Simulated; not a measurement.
**Mn3AlN: magnetic states**

Aim, for Mn3AlN: find which magnetic order is lowest.

Program: an electronic-structure code. Level of theory: DFT PBE, scalar-relativistic, plane waves, PAW for the base; runs at other levels say so in their headings and inputs. These are calculated values, not measurements.

### 1 Starting point

Symmetry: Pm-3m, No. 221, cubic system. Conventional cell: a = 3.770 Å, b = 3.770 Å, c = 3.770 Å, α = 90.00°, β = 90.00°, γ = 90.00°. Mn (site symmetry 4/mmm) is surrounded by 2 N at 1.88 Å. Al (site symmetry m-3m) has 12 Mn at 2.67 Å as nearest neighbours. Around N (site symmetry m-3m) lie 6 Mn at 1.88 Å.

As a file:

```
Mn Al N
1.0
     3.76964    0.00000    0.00000
     0.00000    3.76964    0.00000
     0.00000    0.00000    3.76964
Mn Al N
3 1 1
Direct
  0.50000 0.00000 0.00000
  0.00000 0.50000 0.00000
  0.00000 0.00000 0.50000
  0.50000 0.50000 0.50000
  0.00000 0.00000 0.00000
```

The structure comes from the Materials Project (structure only); it is used as listed.

### 2 The base run, which the others are set against

File input.yaml:

```yaml
crystal:
  lattice:
    - [3.76964, 0.0, 0.0]
    - [0.0, 3.76964, 0.0]
    - [0.0, 0.0, 3.76964]
  atoms:
    - { symbol: Mn, position: [0.5, 0.0, 0.0], spin: 0.9 }
    - { symbol: Mn, position: [0.0, 0.5, 0.0], spin: 0.9 }
    - { symbol: Mn, position: [0.0, 0.0, 0.5], spin: 0.9 }
    - { symbol: Al, position: [0.5, 0.5, 0.5] }
    - { symbol: "N", position: [0.0, 0.0, 0.0] }
basis:
  ecutwfc: 420
kpoints:
  mp_grid: { grid: [10, 10, 10] }
hamiltonian:
  xc: pbe
scf:
  occupations: { method: gaussian, width: 0.1 }
output:
  forces: true
  stress: true
  eigenvalues: true
  populations: true
magnetization:
  spin_polarized: true
```

It was run beforehand and gave: -2523.9741 eV/atom at zero smearing, pressure -1.44 GPa, largest force 0.000 eV/Å, no gap on the mesh, site moments Mn +0.86 (×3), Al -0.07, N -0.07 μB, in 12 SCF cycles and 18 s.

### 3 Start: no spin polarisation, with r2SCAN

File input.yaml:

```yaml
crystal:
  lattice:
    - [3.76964, 0.0, 0.0]
    - [0.0, 3.76964, 0.0]
    - [0.0, 0.0, 3.76964]
  atoms:
    - { symbol: Mn, position: [0.5, 0.0, 0.0] }
    - { symbol: Mn, position: [0.0, 0.5, 0.0] }
    - { symbol: Mn, position: [0.0, 0.0, 0.5] }
    - { symbol: Al, position: [0.5, 0.5, 0.5] }
    - { symbol: "N", position: [0.0, 0.0, 0.0] }
basis:
  ecutwfc: 500
kpoints:
  mp_grid: { grid: [10, 10, 10] }
hamiltonian:
  xc: r2scan
scf:
  occupations: { method: gaussian, width: 0.1 }
  lower_state_search: "off"
output:
  forces: true
  stress: true
  eigenvalues: true
```

The run is started by

```console
> dft run input.yaml --threads 1 --pin off --max-ram 2560MiB --backend cpu --events-out ev --progress --plain --runs-dir out
```

What it wrote (excerpt; [...] marks lines left out):

```text
Warning: RAYON_NUM_THREADS=1 ignored (pool sized by the plan → 1); use --threads N
[...]
Pseudopotentials: kind: paw
Pseudopotential: Mn, paw, valence charge 15, recommended cutoff 500 eV (meta_gga), Mn.paw
Pseudopotential: Al, paw, valence charge 3, recommended cutoff 500 eV (meta_gga), Al.paw
Pseudopotential: N, paw, valence charge 5, recommended cutoff 500 eV (meta_gga), N.paw
Functional definition: r2SCAN
[...]
Crystal: 5 atoms, lattice volume = 53.567 Å³
Basis set: ecut = 500 eV, 1357 PW (Γ), exchange–correlation on 120×120×120 points (64 copies of the dense FFT grid, shifted against one another)
Bands: 32, of which v1, the nominal top of the filled ones, is band 27 counted from 1 (26 counted from 0)
Symmetry: 48 space group operations
Space group: Pm-3m (ITA 221), of the structure as read, at distance tolerance 3.8e-5 Å
k-points: 56 of 1000
[...]
SCF iter   1: F=-12637.392107 eV  HF=-12637.237627 eV  |F-HF|=1.54e-1  |Δ(HF+E_count)|=         —  Δρ=1.04e-2  dr2=2.60e-2  dr2_τ=2.83e-1  ethr=1.77e-3  ⟨swp⟩=5.2  Hψ=6783  notcnv=0
[...]
SCF iter   8: F=-12637.416049 eV  HF=-12637.416049 eV  |F-HF|=5.56e-8  |Δ(HF+E_count)|=   3.27e-7  Δρ=1.21e-5  dr2=7.41e-8  dr2_τ=2.01e-9  ethr=1.89e-10  ⟨swp⟩=5.0  Hψ=8108  notcnv=0
[...]
SCF converged after 8 iterations
Free energy (F): -12637.416049 eV
[...]
E sigma→0 (E₀):  -12637.393537 eV
Entropy (-TS):   -0.045023 eV (-9.005 meV/atom)
Fermi energy:    16.077141 eV
[...]
--- Forces (eV/Å), atoms counted from 1 ---
  atom   1  Mn     0.00000000    -0.00000000     0.00000000
  atom   2  Mn     0.00000000     0.00000000    -0.00000000
  atom   3  Mn     0.00000000     0.00000000     0.00000000
  atom   4  Al     0.00000000    -0.00000000    -0.00000000
  atom   5  N     -0.00000000     0.00000000     0.00000000
[...]
--- Stress (GPa, compression-positive) ---
       -9.521877       0.000000       0.000000
       -0.000000      -9.521877       0.000000
        0.000000       0.000000      -9.521877
  P = ⅓ Tr σ = -9.5219 GPa (-95.219 kbar)
--- Band table (eV; the first three rows and the last of 56) ---
[...]
```

Run time: 12 s. Hardware: 1 thread of Arm Neoverse V2, shared host; peak memory 0.5 GiB.

This run gives -2527.4787 eV/atom at zero smearing, pressure -9.52 GPa and no gap on the mesh.

### 4 Magnetic start with r2SCAN: ferromagnetic

Edit input.yaml of step 3 so:

```diff
@@ -6,5 +6,5 @@
   atoms:
-    - { symbol: Mn, position: [0.5, 0.0, 0.0] }
-    - { symbol: Mn, position: [0.0, 0.5, 0.0] }
-    - { symbol: Mn, position: [0.0, 0.0, 0.5] }
+    - { symbol: Mn, position: [0.5, 0.0, 0.0], spin: 4.0 }
+    - { symbol: Mn, position: [0.0, 0.5, 0.0], spin: 4.0 }
+    - { symbol: Mn, position: [0.0, 0.0, 0.5], spin: 4.0 }
     - { symbol: Al, position: [0.5, 0.5, 0.5] }
@@ -24 +24,4 @@
   eigenvalues: true
+  populations: true
+magnetization:
+  spin_polarized: true
```

The run is started by

```console
> dft run input.yaml --threads 1 --pin off --max-ram 2560MiB --backend cpu --events-out ev --progress --plain --runs-dir out
```

What it wrote:

```text
Warning: RAYON_NUM_THREADS=1 ignored (pool sized by the plan → 1); use --threads N
Engine: dft, aarch64-unknown-linux-gnu
[... 5 set-up lines as earlier in the session ...]
  parameter k0 = 0.174
  parameter k1 = 0.065
  parameter a1 = 4.9479
  exchange = r2scan_x(k0 = k0, k1 = k1, a1 = a1)
  correlation = r2scan_c
Crystal: 5 atoms, lattice volume = 53.567 Å³
Basis set: ecut = 500 eV, 1357 PW (Γ), exchange–correlation on 120×120×120 points (64 copies of the dense FFT grid, shifted against one another)
Bands: 39, of which v1, the nominal top of the filled ones, is band 27 counted from 1 (26 counted from 0)
[... 2 set-up lines as earlier in the session ...]
Magnetic group: BNS 221.92 (UNI 1594), of the structure as read, at distance tolerance 3.8e-5 Å
k-points: 56 of 1000
Non-local potential: Mn, projectors of the file, l = 0: 3, l = 1: 2, l = 2: 3, l = 3: 1
Non-local potential: Al, projectors of the file, l = 0: 2, l = 1: 2, l = 2: 1
Non-local potential: N, projectors of the file, l = 0: 2, l = 1: 2, l = 2: 1
PAW form: soft (Blöchl's): semilocal exchange-correlation on the pseudo side does not see the compensation charge
PAW frozen core: Mn, regenerated for the run's functional (the file was generated under x = pbe(κ = 0.804, μ = 0.2195149727645171), c = pbe(β = 0.06672455060314922))
PAW frozen core: Al, regenerated for the run's functional (the file was generated under x = pbe(κ = 0.804, μ = 0.2195149727645171), c = pbe(β = 0.06672455060314922))
PAW frozen core: N, regenerated for the run's functional (the file was generated under x = pbe(κ = 0.804, μ = 0.2195149727645171), c = pbe(β = 0.06672455060314922))
PAW one-centre angular grid: Mn, 590 points (default); XC on 160 Gauss nodes
PAW one-centre angular grid: Al, 302 points (default); XC on 160 Gauss nodes
PAW one-centre angular grid: N, 302 points (default); XC on 160 Gauss nodes
Initial density: superposition of atomic densities (chi_scale 0.1, normalization cell, long waves kept (reshape's long-wave potential 0.01 eV rms))
Starting moments: Σ|m| = 12 μB on 3 of 5 sites
Initial wavefunctions: pseudopotential atomic-orbital guess
Functional: x = r2scan, c = r2scan; τ floored in thin density (d = 2e-4 eV/Å³)
SCF iter   1: F=-12636.727080 eV  HF=-12637.885489 eV  |F-HF|=1.16e0  |Δ(HF+E_count)|=         —  Δρ=7.28e-2 (↑3.88e-2 ↓7.28e-2)  dr2=2.80e0  dr2_τ=1.07e-1  dr2_m=8.68e-1  M=9.147 μB ∫|m|=9.874 μB  β_m=1.20  ethr=3.10e-3  ⟨swp⟩=6.4  Hψ=16432  notcnv=0
Mixer restart at iter 1: flushing history
preconditioner: auto → Kerker (q_TF=auto, 2.723 Å⁻¹)  [metal: Δε(μ)=0.011 eV  Ē_g=9.884 eV  σ=0.100 eV  W_gap=0.06  n_scr=18 (ndim 8)  ℏωp=27.3 eV  f_vac=0.000  D(μ)=2.20/eV (n_scr^D=18)]
spin=Collinear: Kerker preconditioning applied to the charge; magnetization (m = ρ↑ − ρ↓) channel mixes plain (no charge-response kernel on spin).
spin-set hold released at iteration 1 (the charge has settled, or the pull on large starting moments outlasts its swing): the magnetisation degrees of freedom join the quasi-Newton model from the next iteration; the mixer history was flushed
SCF iter   2: F=-12638.174423 eV  HF=-12638.160378 eV  |F-HF|=1.40e-2  |Δ(HF+E_count)|=   2.75e-1  Δρ=2.17e-2 (↑2.17e-2 ↓1.76e-2)  dr2=7.48e-1  dr2_τ=1.06e-2  dr2_m=7.72e-3  M=8.800 μB ∫|m|=9.742 μB  β_m=1.20  ethr=3.10e-3  ⟨swp⟩=3.4  Hψ=9936  notcnv=0  defer=281  κ⁻¹=1.0e0(r=1)
SCF iter   3: F=-12638.512435 eV  HF=-12638.454477 eV  |F-HF|=5.80e-2  |Δ(HF+E_count)|=   2.94e-1  Δρ=1.32e-2 (↑1.06e-2 ↓1.32e-2)  dr2=2.19e-1  dr2_τ=1.42e-3  dr2_m=2.13e-2  M=8.744 μB ∫|m|=9.649 μB  β_m=1.20  ethr=1.41e-3  ⟨swp⟩=2.3  Hψ=6465  notcnv=0  defer=281  κ⁻¹=1.3e-1(r=2)
SCF iter   4: F=-12638.589998 eV  HF=-12638.518250 eV  |F-HF|=7.17e-2  |Δ(HF+E_count)|=   6.38e-2  Δρ=6.90e-3 (↑6.90e-3 ↓6.41e-3)  dr2=8.90e-2  dr2_τ=6.16e-4  dr2_m=1.37e-3  M=8.640 μB ∫|m|=9.534 μB  β_m=1.20  ethr=4.13e-4  ⟨swp⟩=2.0  Hψ=6342  notcnv=0  defer=276  κ⁻¹=1.2e-2(r=3)
SCF iter   5: F=-12638.627915 eV  HF=-12638.615759 eV  |F-HF|=1.22e-2  |Δ(HF+E_count)|=   9.75e-2  Δρ=3.91e-3 (↑3.91e-3 ↓3.29e-3)  dr2=2.48e-2  dr2_τ=1.53e-4  dr2_m=8.72e-4  M=8.472 μB ∫|m|=9.351 μB  β_m=1.20  ethr=1.68e-4  ⟨swp⟩=2.4  Hψ=8045  notcnv=0  defer=276  κ⁻¹=2.1e-3(r=4)
SCF iter   6: F=-12638.634142 eV  HF=-12638.633920 eV  |F-HF|=2.22e-4  |Δ(HF+E_count)|=   1.82e-2  Δρ=2.27e-3 (↑2.27e-3 ↓1.95e-3)  dr2=8.63e-3  dr2_τ=7.91e-5  dr2_m=6.12e-5  M=8.395 μB ∫|m|=9.255 μB  β_m=1.20  ethr=4.68e-5  ⟨swp⟩=2.5  Hψ=8004  notcnv=0  defer=272  κ⁻¹=1.3e-3(r=5)
SCF iter   7: F=-12638.635633 eV  HF=-12638.635272 eV  |F-HF|=3.61e-4  |Δ(HF+E_count)|=   1.35e-3  Δρ=1.00e-3 (↑9.95e-4 ↓1.00e-3)  dr2=6.37e-4  dr2_τ=1.94e-5  dr2_m=5.47e-5  M=8.344 μB ∫|m|=9.184 μB  β_m=1.20  ethr=1.63e-5  ⟨swp⟩=2.0  Hψ=8082  notcnv=0  defer=272  κ⁻¹=9.9e-5(r=6)
SCF iter   8: F=-12638.635811 eV  HF=-12638.635218 eV  |F-HF|=5.93e-4  |Δ(HF+E_count)|=   5.37e-5  Δρ=6.39e-4 (↑6.39e-4 ↓6.21e-4)  dr2=2.36e-4  dr2_τ=7.85e-6  dr2_m=9.21e-7  M=8.344 μB ∫|m|=9.186 μB  β_m=1.20  ethr=1.20e-6  ⟨swp⟩=2.0  Hψ=6713  notcnv=0  defer=272  κ⁻¹=3.1e-5(r=7)
SCF iter   9: F=-12638.635944 eV  HF=-12638.635873 eV  |F-HF|=7.08e-5  |Δ(HF+E_count)|=   6.55e-4  Δρ=1.90e-4 (↑1.82e-4 ↓1.90e-4)  dr2=4.62e-5  dr2_τ=6.58e-7  dr2_m=1.59e-6  M=8.348 μB ∫|m|=9.193 μB  β_m=1.20  ethr=4.46e-7  ⟨swp⟩=2.0  Hψ=7581  notcnv=0  defer=272  κ⁻¹=2.7e-6(r=8)
SCF iter  10: F=-12638.635942 eV  HF=-12638.635941 eV  |F-HF|=1.43e-6  |Δ(HF+E_count)|=   6.72e-5  Δρ=1.49e-4 (↑1.49e-4 ↓8.87e-5)  dr2=2.27e-5  dr2_τ=1.63e-7  dr2_m=9.17e-7  M=8.348 μB ∫|m|=9.195 μB  β_m=1.20  ethr=8.71e-8  ⟨swp⟩=2.3  Hψ=6504  notcnv=0  defer=272  κ⁻¹=5.9e-6(r=8)
SCF iter  11: F=-12638.635949 eV  HF=-12638.635946 eV  |F-HF|=3.27e-6  |Δ(HF+E_count)|=   4.95e-6  Δρ=6.16e-5 (↑6.16e-5 ↓3.43e-5)  dr2=2.51e-6  dr2_τ=3.20e-8  dr2_m=4.64e-7  M=8.350 μB ∫|m|=9.197 μB  β_m=1.20  ethr=4.28e-8  ⟨swp⟩=2.0  Hψ=6368  notcnv=0  defer=272  κ⁻¹=5.0e-6(r=8)
SCF iter  12: F=-12638.635951 eV  HF=-12638.635947 eV  |F-HF|=3.86e-6  |Δ(HF+E_count)|=   1.82e-6  Δρ=2.85e-5 (↑1.83e-5 ↓2.85e-5)  dr2=2.73e-7  dr2_τ=1.01e-8  dr2_m=6.82e-8  M=8.351 μB ∫|m|=9.198 μB  β_m=1.20  ethr=4.74e-9  ⟨swp⟩=2.0  Hψ=6908  notcnv=0  defer=272  κ⁻¹=1.9e-6(r=8)
SCF iter  13: F=-12638.635952 eV  HF=-12638.635951 eV  |F-HF|=1.12e-6  |Δ(HF+E_count)|=   3.45e-6  Δρ=1.58e-5 (↑9.97e-6 ↓1.58e-5)  dr2=1.52e-7  dr2_τ=2.37e-9  dr2_m=7.74e-9  M=8.351 μB ∫|m|=9.199 μB  β_m=1.20  ethr=1.89e-10  ⟨swp⟩=10.1  Hψ=20225  notcnv=0  κ⁻¹=1.8e-6(r=8)
SCF iter  14: F=-12638.635952 eV  HF=-12638.635952 eV  |F-HF|=2.82e-7  |Δ(HF+E_count)|=   9.85e-7  Δρ=5.52e-6 (↑5.52e-6 ↓5.23e-6)  dr2=8.95e-9  dr2_τ=3.78e-10  dr2_m=6.77e-9  M=8.352 μB ∫|m|=9.199 μB  β_m=1.20  ethr=1.89e-10  ⟨swp⟩=5.2  Hψ=17387  notcnv=0  κ⁻¹=1.1e-6(r=8)
SCF iter  15: F=-12638.635952 eV  HF=-12638.635952 eV  |F-HF|=1.27e-7  |Δ(HF+E_count)|=   1.88e-7  Δρ=3.49e-6 (↑3.49e-6 ↓3.02e-6)  dr2=3.50e-9  dr2_τ=9.25e-11  dr2_m=2.27e-9  M=8.352 μB ∫|m|=9.200 μB  β_m=1.20  ethr=1.69e-11  ⟨swp⟩=4.0  Hψ=11367  notcnv=0  κ⁻¹=3.3e-6(r=8)
SCF iter  16: F=-12638.635952 eV  HF=-12638.635952 eV  |F-HF|=3.35e-8  |Δ(HF+E_count)|=   1.12e-7  Δρ=1.45e-6 (↑1.41e-6 ↓1.45e-6)  dr2=6.57e-10  dr2_τ=1.78e-11  dr2_m=6.29e-10  M=8.352 μB ∫|m|=9.200 μB  ethr=6.60e-12  ⟨swp⟩=4.2  Hψ=13305  notcnv=0
SCF 1 converged in 16 iterations: F = -12638.635952 eV  dr2 = 6.57e-10
this state was not tested for a lower state beside it, because the mixer in use, unlike msr1, does not test its closes by its own steps (another_mixer; see scf.mixing.algorithm and scf.lower_state_search)
SCF converged after 16 iterations
Magnetization: 8.3521 μB (30.6760 up, 22.3240 down)
Absolute magnetization: 9.1998 μB (∫|ρ↑−ρ↓|, with the PAW one-centre terms)
Spin contamination: 0.2526 ħ² per cell (⟨S²⟩ above its minimum at these occupations)
Per-site moments (μB) at R_I (Å): [(2.5126182320912145, 0.77748825), (2.5126182320912136, 0.77748825), (2.5126182320912127, 0.77748825), (-0.18905786576131633, 1.0995344277357235), (-0.0508731441712685, 0.77748825)]
Free energy (F): -12638.635952 eV
Harris-Foulkes:  -12638.635952 eV  (|F-HF|=3.35e-8)
Internal energy: -12638.623342 eV  (E = F + TS)
E sigma→0 (E₀):  -12638.629647 eV
Entropy (-TS):   -0.012610 eV (-2.522 meV/atom)
Fermi energy:    16.688809 eV
--- Per-component energies (eV) ---
  E_band       = -650.065251
  E_kinetic    = 1085.933942
  E_local      = -6562.880549  (includes V_loc(G=0)·N_el)
  E_nonlocal   = 793.297623
  E_hartree    = 2788.802942
  E_xc         = -430.596157
  E_vxc        = -607.722511  (∫ρ·V_xc dr)
  E_paw        = -4539.311677  (= ΣΔE_a)
  E_vpaw       = -975.887897  (= ΣTr[D̂ρ^β])
  E_aug_tail   = 0.000007  (compensation charges beyond the density's cutoff)
  E_vtau       = 39.587881  (kinetic-family band-sum trace: ∫τ·v_τ [+ j·A + Jᵃ·Aᵃ] dr)
  E_ewald      = -5772.930671
  E_core_change = -0.938802  (= ΣΔE_core)
  E_smearing   = -0.012610  (= −TS)
  E_closure    = -0.000000  (closes the sum)
  Σ components = -12638.635952   (vs F -12638.635952, Δ=0.00e0)
--- Forces (eV/Å), atoms counted from 1 ---
  atom   1  Mn     0.00000000    -0.00000000     0.00000000
  atom   2  Mn     0.00000000    -0.00000000    -0.00000000
  atom   3  Mn     0.00000000     0.00000000     0.00000000
  atom   4  Al     0.00000000     0.00000000     0.00000000
  atom   5  N     -0.00000000     0.00000000    -0.00000000
  max |Σ_I F_I| component: 7.70e-29 eV/Å
--- Stress (GPa, compression-positive) ---
       22.921756       0.000000       0.000000
        0.000000      22.921756       0.000000
        0.000000       0.000000      22.921756
  P = ⅓ Tr σ = 22.9218 GPa (229.218 kbar)
--- Band table (eV; the first three rows and the last of 112) ---
  k-point 0 ↑: bands = ["-67.6414", "-67.5740", "-67.5740", "-35.2618", "-35.2618", "-35.2618", "-35.1167", "-35.1167", "-35.1167", "-34.9846", "-34.9846", "-34.9846", "-2.4513", "7.3343", "11.0726", "11.0726", "11.0726", "11.7765", "11.7765", "11.7765", "11.8866", "11.8866", "14.3397", "14.3397", "14.3397", "15.0823", "15.0823", "15.6316", "15.7597", "15.7597", "15.7597", "18.8395", "18.8395", "18.8395", "19.1013", "22.4481", "22.4481", "27.5260", "28.8637"]
  k-point 1 ↑: bands = ["-67.6400", "-67.5754", "-67.5740", "-35.2580", "-35.2580", "-35.2560", "-35.1177", "-35.1177", "-35.1170", "-34.9915", "-34.9873", "-34.9873", "-2.3944", "7.4074", "10.7016", "10.9036", "10.9036", "11.8045", "11.9077", "11.9217", "11.9217", "11.9667", "14.3046", "14.3319", "14.3319", "15.0641", "15.0859", "15.5771", "15.7599", "15.7665", "15.7665", "18.6350", "19.0005", "19.0005", "19.2310", "22.4404", "22.8599", "27.8199", "27.8991"]
  k-point 2 ↑: bands = ["-67.6357", "-67.5796", "-67.5739", "-35.2474", "-35.2474", "-35.2391", "-35.1210", "-35.1210", "-35.1179", "-35.0114", "-34.9947", "-34.9947", "-2.2396", "7.5856", "9.9890", "10.6117", "10.6117", "11.8244", "11.8817", "12.1378", "12.1378", "12.1943", "14.2088", "14.3300", "14.3300", "14.8072", "15.0927", "15.4195", "15.7602", "15.7898", "15.7898", "18.5928", "19.3260", "19.4475", "19.4475", "22.4179", "23.7964", "26.5188", "26.5188"]
  k-point 55 ↓: bands = ["-63.5113", "-63.5113", "-63.5113", "-31.7788", "-31.2750", "-31.2750", "-31.0108", "-31.0108", "-31.0108", "-30.7523", "-30.7523", "-30.7523", "-0.3653", "8.1121", "8.1121", "8.1121", "10.5060", "13.5963", "13.5963", "13.5963", "15.9124", "15.9124", "15.9124", "17.1637", "17.1637", "17.1637", "18.5390", "18.5390", "19.8399", "19.8399", "19.8399", "21.3154", "21.3154", "21.3154", "21.6226", "26.4102", "26.4102", "26.4102", "27.2430"]
--- Löwdin populations: 5 sites ---
  site symbol       q [e]    m [muB]
     0     Mn     14.3674     2.9783
     1     Mn     14.3674     2.9783
     2     Mn     14.3674     2.9783
     3     Al      3.7410    -0.4367
     4      N      5.7496    -0.0655
  spilling = 0.007684 (of n_electrons = 53.000000)
```

It took 49 s on 1 thread of Arm Neoverse V2, shared host; peak memory 0.6 GiB.

Result: -2527.7259 eV/atom at zero smearing, pressure 22.92 GPa and no gap on the mesh. Site moments in spheres: Mn +2.51 (×3), Al -0.19, N -0.05 μB; cell moment 8.35 μB. The log warns that the state wasn't tested for a lower one.

(Continued in part 2 of 2.)
